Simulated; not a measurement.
# Ti2SiNi3: properties of a relaxed candidate, part 3 of 4

This session takes a relaxed cell of Ti2SiNi3 and sets out to compute bands, density of states and charges, tighten the relaxation and compute its phonons.

DFT PBE, scalar-relativistic, plane waves, PAW. Earlier steps stand in the parts before.

### Step 4. A stricter relaxation, on the response runs' mesh and smearing

Contents of input.yaml:

```yaml
crystal:
  lattice:
    - [4.8254546661, -2.9e-09, 0.0]
    - [-2.4127273305, 4.1789663271, 0.0]
    - [0.0, 0.0, 7.5396652027]
  atoms:
    - { symbol: Ti, position: [0.6666666667, 0.3333333333, 0.0533023357] }
    - { symbol: Ti, position: [0.3333333333, 0.6666666667, 0.9466976643] }
    - { symbol: Ti, position: [0.3333333333, 0.6666666667, 0.5533023357] }
    - { symbol: Ti, position: [0.6666666667, 0.3333333333, 0.4466976643] }
    - { symbol: Si, position: [0.0, 0.0, 0.5] }
    - { symbol: Si, position: [0.0, 0.0, 0.0] }
    - { symbol: Ni, position: [0.3387801333, 0.1693900666, 0.75] }
    - { symbol: Ni, position: [0.6612198667, 0.8306099334, 0.25] }
    - { symbol: Ni, position: [0.8306099334, 0.1693900666, 0.75] }
    - { symbol: Ni, position: [0.1693900666, 0.8306099334, 0.25] }
    - { symbol: Ni, position: [0.8306099334, 0.6612198667, 0.75] }
    - { symbol: Ni, position: [0.1693900666, 0.3387801333, 0.25] }
basis:
  ecutwfc: 420
kpoints:
  mp_grid: { grid: [12, 12, 6] }
hamiltonian:
  xc: pbe
scf:
  occupations: { method: fermi_dirac, width: 0.15 }
output:
  forces: true
  stress: true
  eigenvalues: true
relax:
  adjacent_minimum: "off"
  f_tol: 0.001
  max_steps: 60
  cell: { stress_tol: 0.01 }
```

Run with:

```sh
$ dft run input.yaml --threads 4 --pin off --max-ram 8192MiB --backend cpu --events-out ev --progress --plain --runs-dir out
```

The program printed:

```text
Warning: RAYON_NUM_THREADS=4 ignored (pool sized by the plan → 4); use --threads N
band count auto-derived: 102 (N_el = 164.0; filled up to band 82; 99 by the electrons, moments and atoms)
[... 10 set-up lines as earlier in the session ...]
Crystal: 12 atoms, lattice volume = 152.040 Å³
Basis set: ecut = 420 eV, 2929 PW (Γ), exchange–correlation on 72×72×108 points (8 copies of the dense FFT grid, shifted against one another)
Bands: 102, of which v1, the nominal top of the filled ones, is band 82 counted from 1 (81 counted from 0)
[... 2 set-up lines as earlier in the session ...]
k-points: 76 of 864
[... 7 set-up lines as earlier in the session ...]
Initial density: superposition of atomic densities (neutral atoms: chi_scale 0, normalization atom), corrected by the library's trained network
[... 2 set-up lines as earlier in the session ...]
SCF iter   1: F=—  HF=-46316.604519 eV  |F-HF|=—  |Δ(HF+E_count)|=         —  Δρ=1.06e-2  dr2=1.64e-1  ethr=1.77e-3  ⟨swp⟩=5.1  Hψ=26489  notcnv=0
preconditioner: auto → Kerker (q_TF=auto, 2.763 Å⁻¹)  [metal: Δε(μ)=0.016 eV  Ē_g=4.774 eV  σ=0.150 eV  W_gap=0.03  n_scr=54 (ndim 8)  ℏωp=27.6 eV  f_vac=0.000  D(μ)=13.64/eV (n_scr^D=158)]
SCF iter   2: F=—  HF=-46316.595719 eV  |F-HF|=—  |Δ(HF+E_count)|=   8.80e-3  Δρ=4.23e-3  dr2=3.51e-2  ethr=1.00e-4  ⟨swp⟩=1.6  Hψ=9157  notcnv=0
SCF iter   3: F=—  HF=-46316.593398 eV  |F-HF|=—  |Δ(HF+E_count)|=   2.32e-3  Δρ=1.12e-3  dr2=2.78e-3  ethr=2.14e-5  ⟨swp⟩=1.2  Hψ=7793  notcnv=0
SCF iter   4: F=—  HF=-46316.593227 eV  |F-HF|=—  |Δ(HF+E_count)|=   1.71e-4  Δρ=3.15e-4  dr2=8.93e-5  ethr=1.69e-6  ⟨swp⟩=1.8  Hψ=8115  notcnv=0
SCF iter   5: F=—  HF=-46316.593133 eV  |F-HF|=—  |Δ(HF+E_count)|=   9.40e-5  Δρ=1.18e-4  dr2=1.31e-5  ethr=5.45e-8  ⟨swp⟩=2.0  Hψ=12107  notcnv=0
SCF iter   6: F=—  HF=-46316.593131 eV  |F-HF|=—  |Δ(HF+E_count)|=   2.25e-6  Δρ=2.12e-5  dr2=5.42e-7  ethr=7.99e-9  ⟨swp⟩=2.0  Hψ=11041  notcnv=0
SCF iter   7: F=-46316.593131 eV  HF=-46316.593131 eV  |F-HF|=9.70e-9  |Δ(HF+E_count)|=   1.07e-7  Δρ=5.43e-6  dr2=3.06e-8  ethr=6.10e-11  ⟨swp⟩=5.3  Hψ=29132  notcnv=0
SCF 1 converged in 7 iterations: F = -46316.593131 eV  dr2 = 3.06e-8
relax step   1: F+E_penalty+E_count = -46316.59313062 eV  Δ(F+E_penalty+E_count) = +0.000e0 eV  max|allowed force component| = 1.691e-1 eV/Å  Δτ_max = 0.0000 Å  P = +0.643 GPa  Ω = 152.040 Å³  (7 SCF iters, dr2 threshold 1.00e-7 eV, accepted)
Crystal: 12 atoms, lattice volume = 152.319 Å³
Initial density: handed on by an earlier stage of this run
Initial wavefunctions: those handed on with the density
iter 1 solved again at ethr=5.13e-6 eV; its pass at ethr=3.10e-3 eV (dr2=8.42e-3 eV) is discarded
SCF iter   1: F=—  HF=-46316.603404 eV  |F-HF|=—  |Δ(HF+E_count)|=         —  Δρ=1.85e-3  dr2=8.23e-3  ethr=5.13e-6  ⟨swp⟩=2.0  Hψ=30674  notcnv=0
preconditioner: auto → Kerker (q_TF=auto, 2.762 Å⁻¹)  [metal: Δε(μ)=0.009 eV  Ē_g=4.795 eV  σ=0.150 eV  W_gap=0.02  n_scr=54 (ndim 8)  ℏωp=27.6 eV  f_vac=0.000  D(μ)=13.81/eV (n_scr^D=158)]
SCF iter   2: F=—  HF=-46316.601898 eV  |F-HF|=—  |Δ(HF+E_count)|=   1.51e-3  Δρ=9.97e-4  dr2=3.24e-3  ethr=5.02e-6  ⟨swp⟩=1.0  Hψ=7752  notcnv=0
SCF iter   3: F=—  HF=-46316.600933 eV  |F-HF|=—  |Δ(HF+E_count)|=   9.66e-4  Δρ=2.00e-4  dr2=1.41e-4  ethr=1.98e-6  ⟨swp⟩=2.0  Hψ=10873  notcnv=0
SCF iter   4: F=—  HF=-46316.600762 eV  |F-HF|=—  |Δ(HF+E_count)|=   1.70e-4  Δρ=5.14e-5  dr2=2.37e-6  ethr=8.59e-8  ⟨swp⟩=2.0  Hψ=10901  notcnv=0
iter 5 did not close the SCF: its close was put off for the readings that it lacked (scf_convergence_deferred on its scf_iter line)
SCF iter   5: F=-46316.600762 eV  HF=-46316.600762 eV  |F-HF|=7.65e-8  |Δ(HF+E_count)|=   1.16e-7  Δρ=1.37e-5  dr2=1.78e-7  ethr=1.44e-9  ⟨swp⟩=2.0  Hψ=13974  notcnv=0
SCF iter   6: F=-46316.600762 eV  HF=-46316.600762 eV  |F-HF|=1.66e-9  |Δ(HF+E_count)|=   1.41e-8  Δρ=3.04e-6  dr2=9.62e-9  ethr=1.09e-10  ⟨swp⟩=2.1  Hψ=22702  notcnv=0
SCF 2 converged in 6 iterations: F = -46316.600762 eV  dr2 = 9.62e-9
relax step   2: F+E_penalty+E_count = -46316.60076205 eV  Δ(F+E_penalty+E_count) = -7.631e-3 eV  max|allowed force component| = 2.397e-2 eV/Å  Δτ_max = 0.0181 Å  P = +0.195 GPa  Ω = 152.319 Å³  energy of the carried Pulay correction = -7.042e-5 eV  (6 SCF iters, dr2 threshold 1.20e-6 eV, accepted)
Crystal: 12 atoms, lattice volume = 152.433 Å³
iter 1 solved again at ethr=7.49e-8 eV; its pass at ethr=3.10e-3 eV (dr2=1.23e-4 eV) is discarded
SCF iter   1: F=—  HF=-46316.601401 eV  |F-HF|=—  |Δ(HF+E_count)|=         —  Δρ=2.48e-4  dr2=1.17e-4  ethr=7.49e-8  ⟨swp⟩=2.0  Hψ=29906  notcnv=0
preconditioner: auto → Kerker (q_TF=auto, 2.762 Å⁻¹)  [metal: Δε(μ)=0.003 eV  Ē_g=4.790 eV  σ=0.150 eV  W_gap=0.01  n_scr=54 (ndim 8)  ℏωp=27.6 eV  f_vac=0.000  D(μ)=13.84/eV (n_scr^D=158)]
SCF iter   2: F=—  HF=-46316.601254 eV  |F-HF|=—  |Δ(HF+E_count)|=   1.47e-4  Δρ=1.38e-4  dr2=5.06e-5  ethr=7.15e-8  ⟨swp⟩=1.0  Hψ=7752  notcnv=0
SCF iter   3: F=—  HF=-46316.601240 eV  |F-HF|=—  |Δ(HF+E_count)|=   1.37e-5  Δρ=3.80e-5  dr2=2.82e-6  ethr=3.08e-8  ⟨swp⟩=2.0  Hψ=10838  notcnv=0
iter 4 did not close the SCF: its close was put off for the readings that it lacked (scf_convergence_deferred on its scf_iter line)
SCF iter   4: F=-46316.601239 eV  HF=-46316.601239 eV  |F-HF|=2.89e-7  |Δ(HF+E_count)|=   8.62e-7  Δρ=1.68e-5  dr2=3.40e-7  ethr=1.72e-9  ⟨swp⟩=2.0  Hψ=12080  notcnv=0
iter 5 did not close the SCF: its close was put off for the readings that it lacked (scf_convergence_deferred on its scf_iter line)
SCF iter   5: F=-46316.601239 eV  HF=-46316.601239 eV  |F-HF|=1.35e-8  |Δ(HF+E_count)|=   5.49e-8  Δρ=4.97e-6  dr2=2.39e-8  ethr=2.07e-10  ⟨swp⟩=2.0  Hψ=12539  notcnv=0
SCF iter   6: F=-46316.601239 eV  HF=-46316.601239 eV  |F-HF|=3.01e-9  |Δ(HF+E_count)|=  5.02e-10  Δρ=1.79e-6  dr2=4.10e-9  ethr=1.46e-11  ⟨swp⟩=1.9  Hψ=21617  notcnv=0
SCF 3 converged in 6 iterations: F = -46316.601239 eV  dr2 = 4.10e-9
relax step   3: F+E_penalty+E_count = -46316.60123935 eV  Δ(F+E_penalty+E_count) = -4.773e-4 eV  max|allowed force component| = 7.039e-3 eV/Å  Δτ_max = 0.0024 Å  P = +0.036 GPa  Ω = 152.433 Å³  energy of the carried Pulay correction = -9.928e-5 eV  (6 SCF iters, dr2 threshold 7.05e-7 eV, accepted)
[... 11 lines left out ...]
relax step   4: F+E_penalty+E_count = -46316.60132728 eV  Δ(F+E_penalty+E_count) = -8.793e-5 eV  max|allowed force component| = 3.088e-3 eV/Å  Δτ_max = 0.0011 Å  P = -0.004 GPa  Ω = 152.456 Å³  energy of the carried Pulay correction = -1.050e-4 eV  (6 SCF iters, dr2 threshold 9.41e-8 eV, accepted)
[... 11 lines left out ...]
relax step   5: F+E_penalty+E_count = -46316.60132960 eV  Δ(F+E_penalty+E_count) = -2.321e-6 eV  max|allowed force component| = 7.277e-4 eV/Å  Δτ_max = 0.0001 Å  P = +0.001 GPa  Ω = 152.451 Å³  energy of the carried Pulay correction = -1.038e-4 eV  (6 SCF iters, dr2 threshold 5.96e-10 eV, accepted)
Initial wavefunctions: pseudopotential atomic-orbital guess (no wavefunctions were taken with the density)
iter 1 solved again at ethr=4.06e-7 eV; its pass at ethr=3.10e-3 eV (dr2=6.66e-4 eV) is discarded
SCF iter   1: F=—  HF=-46316.601564 eV  |F-HF|=—  |Δ(HF+E_count)|=         —  Δρ=5.89e-5  dr2=1.12e-7  ethr=4.06e-7  ⟨swp⟩=3.0  Hψ=45669  notcnv=0
eigensolver tolerance schedule: the retry pair's looser diagonalisation over-reported the residual by 5937.87 of it (diagonalisation noise at 3.49 of the residual, at the tolerance the schedule requests for it); recorded, not acted on — ethr = c·dr2/N_el stays at c = 1.0e-1
SCF iter   2: F=—  HF=-46316.601428 eV  |F-HF|=—  |Δ(HF+E_count)|=   1.35e-4  Δρ=3.00e-5  dr2=2.95e-8  ethr=6.83e-11  ⟨swp⟩=2.9  Hψ=15903  notcnv=0
SCF iter   3: F=—  HF=-46316.601431 eV  |F-HF|=—  |Δ(HF+E_count)|=   3.08e-6  Δρ=1.01e-6  dr2=6.39e-10  ethr=1.80e-11  ⟨swp⟩=1.0  Hψ=7752  notcnv=0
SCF iter   4: F=—  HF=-46316.601431 eV  |F-HF|=—  |Δ(HF+E_count)|=  4.37e-10  Δρ=3.15e-7  dr2=3.85e-11  ethr=1.00e-12  ⟨swp⟩=2.0  Hψ=10700  notcnv=0
iter 5 did not close the SCF: its close was put off for the readings that it lacked (scf_convergence_deferred on its scf_iter line)
SCF iter   5: F=-46316.601431 eV  HF=-46316.601431 eV  |F-HF|=0.00e0  |Δ(HF+E_count)|=  1.16e-10  Δρ=7.37e-8  dr2=3.79e-12  ethr=1.00e-12  ⟨swp⟩=1.0  Hψ=7752  notcnv=0
iter 6 did not close the SCF: its close was put off for the readings that it lacked (scf_convergence_deferred on its scf_iter line)
SCF iter   6: F=-46316.601431 eV  HF=-46316.601431 eV  |F-HF|=1.46e-11  |Δ(HF+E_count)|=  7.28e-12  Δρ=2.90e-8  dr2=9.02e-13  ethr=1.00e-12  ⟨swp⟩=1.0  Hψ=7752  notcnv=0
iter 7 did not close the SCF: its close was put off for the readings that it lacked (scf_convergence_deferred on its scf_iter line)
SCF iter   7: F=-46316.601431 eV  HF=-46316.601431 eV  |F-HF|=1.46e-11  |Δ(HF+E_count)|=    0.00e0  Δρ=1.53e-8  dr2=2.16e-13  ethr=1.00e-12  ⟨swp⟩=1.0  Hψ=7752  notcnv=0
iter 8 did not close the SCF: its close was put off for the readings that it lacked (scf_convergence_deferred on its scf_iter line)
SCF iter   8: F=-46316.601431 eV  HF=-46316.601431 eV  |F-HF|=0.00e0  |Δ(HF+E_count)|=  7.28e-12  Δρ=6.52e-9  dr2=3.24e-14  ethr=1.00e-12  ⟨swp⟩=1.0  Hψ=7752  notcnv=0
SCF iter   9: F=-46316.601431 eV  HF=-46316.601431 eV  |F-HF|=7.28e-12  |Δ(HF+E_count)|=    0.00e0  Δρ=6.53e-10  dr2=4.44e-16  ethr=1.00e-12  ⟨swp⟩=3.0  Hψ=23171  notcnv=0
SCF 6 converged in 9 iterations: F = -46316.601431 eV  dr2 = 4.44e-16
relax step   6: F+E_penalty+E_count = -46316.60143138 eV  Δ(F+E_penalty+E_count) = -1.018e-4 eV  max|allowed force component| = 7.373e-4 eV/Å  Δτ_max = 0.0000 Å  P = +0.000 GPa  Ω = 152.451 Å³  stress off target by 4.71e-4 GPa  SCF on the basis re-selected at this cell (its energy is not comparable with the rows above)  (9 SCF iters)
basis re-selected at this cell: Δ(F+E_penalty+E_count) = -1.018e-4 eV, ΔP = -0.001 GPa vs the last step (what re-selecting the basis moved, of the pressure what is left beyond the Pulay correction that the steps carried, after the strain that the cell walked since its last selection, with what the two solves' SCF thresholds leave and, on support functions, any second-order correction that the steps lacked; it is no measure of the basis error at this ecutwfc). This SCF's stress stands 4.71e-4 GPa from its target on what of the cell is left free (relax.cell.stress_tol is 1.00e-2 GPa) and its largest allowed force component is 7.37e-4 eV/Å (relax.f_tol is 1.00e-3 eV/Å): within both
SCF converged after 9 iterations
Free energy (F): -46316.601431 eV
Harris-Foulkes:  -46316.601431 eV  (|F-HF|=7.28e-12)
Internal energy: -46315.582274 eV  (E = F + TS)
E sigma→0 (E₀):  -46316.091853 eV
Entropy (-TS):   -1.019157 eV (-84.930 meV/atom)
Fermi energy:    16.099685 eV
--- Per-component energies (eV) ---
  E_band       = -2403.917632
  E_kinetic    = 2876.001761
  E_local      = -27991.695401  (includes V_loc(G=0)·N_el)
  E_nonlocal   = 3871.358240
  E_hartree    = 11952.012007
  E_xc         = -1020.077977
  E_vxc        = -1252.319619  (∫ρ·V_xc dr)
  E_paw        = -14977.978376  (= ΣΔE_a)
  E_vpaw       = -3811.290410  (= ΣTr[D̂ρ^β])
  E_aug_tail   = 0.003785  (compensation charges beyond the density's cutoff)
  E_ewald      = -21025.206314
  E_smearing   = -1.019157  (= −TS)
  E_closure    = 0.000000  (closes the sum)
  Σ components = -46316.601431   (vs F -46316.601431, Δ=0.00e0)
--- Forces (eV/Å), atoms counted from 1 ---
  atom   1  Ti    -0.00000000    -0.00000000    -0.00015436
  atom   2  Ti    -0.00000000     0.00000000     0.00015436
  atom   3  Ti     0.00000000     0.00000000    -0.00015436
  atom   4  Ti    -0.00000000    -0.00000000     0.00015436
  atom   5  Si     0.00000000    -0.00000000    -0.00000000
  atom   6  Si    -0.00000000    -0.00000000     0.00000000
  atom   7  Ni     0.00063848     0.00036863     0.00000000
  atom   8  Ni    -0.00063848    -0.00036863     0.00000000
  atom   9  Ni    -0.00063848     0.00036863     0.00000000
  atom  10  Ni     0.00063848    -0.00036863     0.00000000
  atom  11  Ni    -0.00000000    -0.00073725     0.00000000
  atom  12  Ni     0.00000000     0.00073725     0.00000000
  max |Σ_I F_I| component: 8.10e-18 eV/Å
--- Stress (GPa, compression-positive) ---
        0.000471       0.000000       0.000000
        0.000000       0.000471       0.000000
        0.000000       0.000000      -0.000436
  P = ⅓ Tr σ = 0.0002 GPa (0.002 kbar)
--- Band table (eV; the first three rows and the last of 76) ---
  k-point 0: bands = ["-87.4809", "-87.4808", "-87.4553", "-87.4553", "-87.4553", "-87.4553", "-48.0330", "-48.0328", "-47.8859", "-47.8859", "-47.8859", "-47.8859", "-47.8789", "-47.8780", "-47.8541", "-47.8541", "-47.8541", "-47.8541", "-47.7729", "-47.7729", "-47.7729", "-47.7729", "-47.7367", "-47.7367", "-40.9639", "-40.9444", "-40.9047", "-40.8859", "-17.3017", "-17.3017", "-17.2834", "-17.2834", "-17.2668", "-17.2525", "-17.0990", "-17.0990", "-17.0961", "-17.0882", "-17.0806", "-17.0806", "5.5519", "7.2037", "8.8610", "11.2145", "11.2145", "11.5785", "11.6833", "11.9061", "12.0597", "12.2439", "12.3483", "12.3483", "12.3824", "12.3824", "13.0516", "13.0516", "13.0990", "13.0990", "13.1492", "13.6969", "13.6969", "13.8633", "13.8633", "14.3288", "14.6553", "14.6602", "14.6602", "14.6609", "14.6785", "14.6785", "14.6848", "14.6848", "14.7223", "14.7228", "14.7228", "14.7786", "14.7786", "14.8941", "15.8025", "15.8029", "15.8642", "15.8642", "15.9523", "15.9523", "16.3671", "16.3671", "16.5036", "16.5036", "16.7295", "17.6471", "17.9312", "18.1765", "18.1765", "18.3035", "18.3035", "18.7655", "18.7655", "19.8296", "20.2371", "20.2954", "20.2954", "20.6634"]
  k-point 1: bands = ["-87.4809", "-87.4808", "-87.4553", "-87.4553", "-87.4553", "-87.4553", "-48.0330", "-48.0328", "-47.8859", "-47.8859", "-47.8859", "-47.8859", "-47.8788", "-47.8780", "-47.8541", "-47.8541", "-47.8541", "-47.8541", "-47.7729", "-47.7729", "-47.7729", "-47.7729", "-47.7367", "-47.7367", "-40.9628", "-40.9462", "-40.9029", "-40.8869", "-17.3006", "-17.3006", "-17.2848", "-17.2848", "-17.2655", "-17.2531", "-17.0977", "-17.0977", "-17.0960", "-17.0891", "-17.0817", "-17.0817", "5.6205", "6.9817", "9.1273", "11.2318", "11.2567", "11.2567", "11.8035", "11.9387", "12.0833", "12.0997", "12.0997", "12.3944", "12.5822", "12.5822", "13.0059", "13.0059", "13.1422", "13.1422", "13.1923", "13.5632", "13.5632", "14.0694", "14.0694", "14.2961", "14.5715", "14.6297", "14.6297", "14.6588", "14.6588", "14.6649", "14.7136", "14.7136", "14.7181", "14.7806", "14.7806", "14.8067", "14.8067", "14.8764", "15.7113", "15.7113", "15.8025", "15.8029", "15.8531", "15.8531", "16.4277", "16.4277", "16.5144", "16.5144", "16.6752", "17.2551", "18.1844", "18.1844", "18.1894", "18.2653", "18.2653", "18.9451", "18.9451", "19.4861", "20.2525", "20.2525", "20.5774", "20.6907"]
  k-point 2: bands = ["-87.4809", "-87.4808", "-87.4553", "-87.4553", "-87.4553", "-87.4553", "-48.0329", "-48.0329", "-47.8859", "-47.8859", "-47.8859", "-47.8859", "-47.8786", "-47.8782", "-47.8541", "-47.8541", "-47.8541", "-47.8541", "-47.7729", "-47.7729", "-47.7729", "-47.7729", "-47.7367", "-47.7367", "-40.9599", "-40.9505", "-40.8987", "-40.8897", "-17.2974", "-17.2974", "-17.2883", "-17.2883", "-17.2622", "-17.2550", "-17.0953", "-17.0941", "-17.0941", "-17.0912", "-17.0849", "-17.0849", "5.8223", "6.5551", "9.6748", "10.7785", "11.3800", "11.3800", "11.7931", "11.8238", "11.8238", "11.8262", "12.3680", "12.5422", "12.7378", "12.7378", "12.9350", "12.9350", "13.2102", "13.2102", "13.3538", "13.4166", "13.4166", "14.0362", "14.3932", "14.3932", "14.5728", "14.6116", "14.6116", "14.6594", "14.6594", "14.6761", "14.7068", "14.7103", "14.7103", "14.8014", "14.8014", "14.8140", "14.9908", "14.9908", "15.3949", "15.3949", "15.6094", "15.6094", "15.8026", "15.8028", "16.5057", "16.5057", "16.5357", "16.5357", "16.5712", "16.8016", "18.2013", "18.2013", "18.2305", "18.2305", "18.4512", "19.0540", "19.3326", "19.3326", "20.0909", "20.0909", "20.7724", "20.7724"]
  k-point 75: bands = ["-87.4707", "-87.4707", "-87.4655", "-87.4655", "-87.4553", "-87.4553", "-47.9571", "-47.9571", "-47.9310", "-47.9310", "-47.8682", "-47.8682", "-47.8643", "-47.8643", "-47.8541", "-47.8541", "-47.8475", "-47.8475", "-47.8118", "-47.8118", "-47.7752", "-47.7752", "-47.7660", "-47.7660", "-40.9338", "-40.9338", "-40.9155", "-40.9155", "-17.3266", "-17.3266", "-17.2868", "-17.2868", "-17.2275", "-17.2275", "-17.1529", "-17.1529", "-17.0684", "-17.0684", "-17.0586", "-17.0586", "6.9687", "6.9687", "10.5824", "10.5824", "11.0557", "11.0557", "11.0831", "11.0831", "12.2649", "12.2649", "12.6498", "12.6498", "13.0422", "13.0422", "13.0933", "13.0933", "13.1447", "13.1447", "13.1768", "13.1768", "13.6222", "13.6222", "13.6370", "13.6370", "13.6562", "13.6562", "13.9458", "13.9458", "14.0446", "14.0446", "14.2610", "14.2610", "14.3878", "14.3878", "14.9584", "14.9584", "15.1183", "15.1183", "15.6247", "15.6247", "16.0504", "16.0504", "16.4074", "16.4074", "16.4917", "16.4917", "16.5850", "16.5850", "17.2770", "17.2770", "17.7707", "17.7707", "18.0030", "18.0030", "18.0837", "18.0837", "18.7566", "18.7566", "19.1105", "19.1105", "21.2177", "21.2177"]
--- Relaxed structure (5 steps of the walk, 5 accepted, 1 SCFs on fresh bases) ---
  F+E_penalty+E_count = -46316.60143138 eV   max|allowed force component| = 7.373e-4 eV/Å   (the final SCF, on the basis selected at the relaxed cell)
  cell:  # Å, volume = 152.4512 Å³
    - [4.831963215222678, -2.9261846151135044e-9, -3.3373794778727026e-34]
    - [-2.4159816050771883, 4.184602895997866, 6.633835074415536e-35]
    - [-5.214580938787959e-34, -1.8137672830566812e-34, 7.539680601444547]
  atoms:
    - { symbol: Ti, position: [0.6666666666666669, 0.3333333333333334, 0.05616174529010916] }
    - { symbol: Ti, position: [0.33333333333333337, 0.666666666666667, 0.9438382547098909] }
    - { symbol: Ti, position: [0.33333333333333337, 0.666666666666667, 0.556161745290109] }
    - { symbol: Ti, position: [0.6666666666666669, 0.3333333333333334, 0.44383825470989086] }
    - { symbol: Si, position: [2.4697817859700443e-21, 8.91834170680151e-21, 0.5] }
    - { symbol: Si, position: [2.4697817859700352e-21, 8.918341706801523e-21, 7.133817046861278e-21] }
    - { symbol: Ni, position: [0.33902343791271067, 0.16951171895635536, 0.75] }
    - { symbol: Ni, position: [0.6609765620872894, 0.8304882810436448, 0.25] }
    - { symbol: Ni, position: [0.8304882810436446, 0.16951171895635536, 0.75] }
    - { symbol: Ni, position: [0.1695117189563554, 0.8304882810436448, 0.25] }
    - { symbol: Ni, position: [0.8304882810436447, 0.6609765620872894, 0.75] }
    - { symbol: Ni, position: [0.16951171895635536, 0.3390234379127107, 0.25] }
```

Run time: 1.7 min. Hardware: 4 threads of Intel Xeon Platinum 8259CL at 2.50GHz (Skylake/Cascade Lake), shared host; peak memory 1.3 GiB.

The steps of the relaxation:

```
step  energy from step 1 (eV/cell)  largest force component (eV/Å)  pressure (GPa)  volume (Å³)
   1                        0.0000                          0.1691            0.64       152.04
   2                       -0.0076                          0.0240            0.20       152.32
   3                       -0.0081                          0.0070            0.04       152.43
   4                       -0.0082                          0.0031            0.00       152.46
   5                       -0.0082                          0.0007            0.00       152.45
   6                       -0.0083                          0.0007            0.00       152.45
```

Step 1 is the start. Step 6 repeats the geometry before it on a plane-wave basis chosen anew for that cell, so its energy need not be comparable with the rows above.

|  | before | after | change |
| --- | --- | --- | --- |
| a (Å) | 4.825 | 4.832 | +0.1 % |
| b (Å) | 4.825 | 4.832 | +0.1 % |
| c (Å) | 7.540 | 7.540 | 0.0 % |
| volume (Å³/atom) | 12.67 | 12.70 | +0.3 % |
| shortest distance (Å) | 2.357 | 2.359 | +0.1 % |
| space group (0.01 Å) | P6_3/mmc | P6_3/mmc | same |

Forces and stress were held to the start's 24 operations: a distortion of lower symmetry was not tested.

(Part 3 of 4 ends here.)
